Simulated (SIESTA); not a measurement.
Crystal: Cu3O2.

```
Cu O
1.0
    -2.02298    2.02298    3.67362
     2.02298   -2.02298    3.67362
     2.02298    2.02298   -3.67362
Cu O
3 2
Direct
  0.00000 0.00000 0.00000
  0.75000 0.25000 0.50000
  0.25000 0.75000 0.50000
  0.50000 0.00000 0.50000
  0.00000 0.50000 0.50000
```

The cell comes from a database or a generator and needn't be the stable form of this composition.

Base run:

| Quantity | Value |
| --- | --- |
| Program | SIESTA 5.4.2 |
| Functional | PBEsol |
| Potentials or basis | PseudoDojo 0.4 standard (PBEsol files) |
| Basis | DZP (energy shift 0.003 Ry; two zetas on semicore shells) |
| Grid cutoff | 800 Ry |
| Energy shift | 0.003 Ry |
| k mesh | 7 × 7 × 7 |
| Occupations | fermi-dirac, width 0.05 eV |
| Spin | no spin polarisation |
| Hubbard terms | Cu d U = 6 eV |

Its results: band gap on the k mesh none (metal or under the smearing width); pressure -3.4 GPa.

Q: The run is repeated on the same cell with these changes: hubbard terms from Cu d U = 6 eV to Cu d U = 2 eV. What comes out?

A: Band gap on the k mesh none (metal or under the smearing width); pressure -4.5 GPa.

Caveats: short orbitals over semicore shells can move pressures by several GPa; the basis of atomic orbitals isn't converged, which shifts pressures, moduli and gaps; an odd number of electrons without spin polarisation forces a metal; a magnetic or distorted state may lie lower; the run has no spin polarisation; U without spin polarisation on a metal has little footing.

Run times: of two timed runs behind this (inputs of 5 atoms), the shorter needed 2.9 min of wall time and the longer 3.5 min, on one thread of Arm Neoverse V2. Launch command of the longer: `siesta Cu3O2.fdf > Cu3O2.out 2>&1`. The hosts were shared with other jobs.
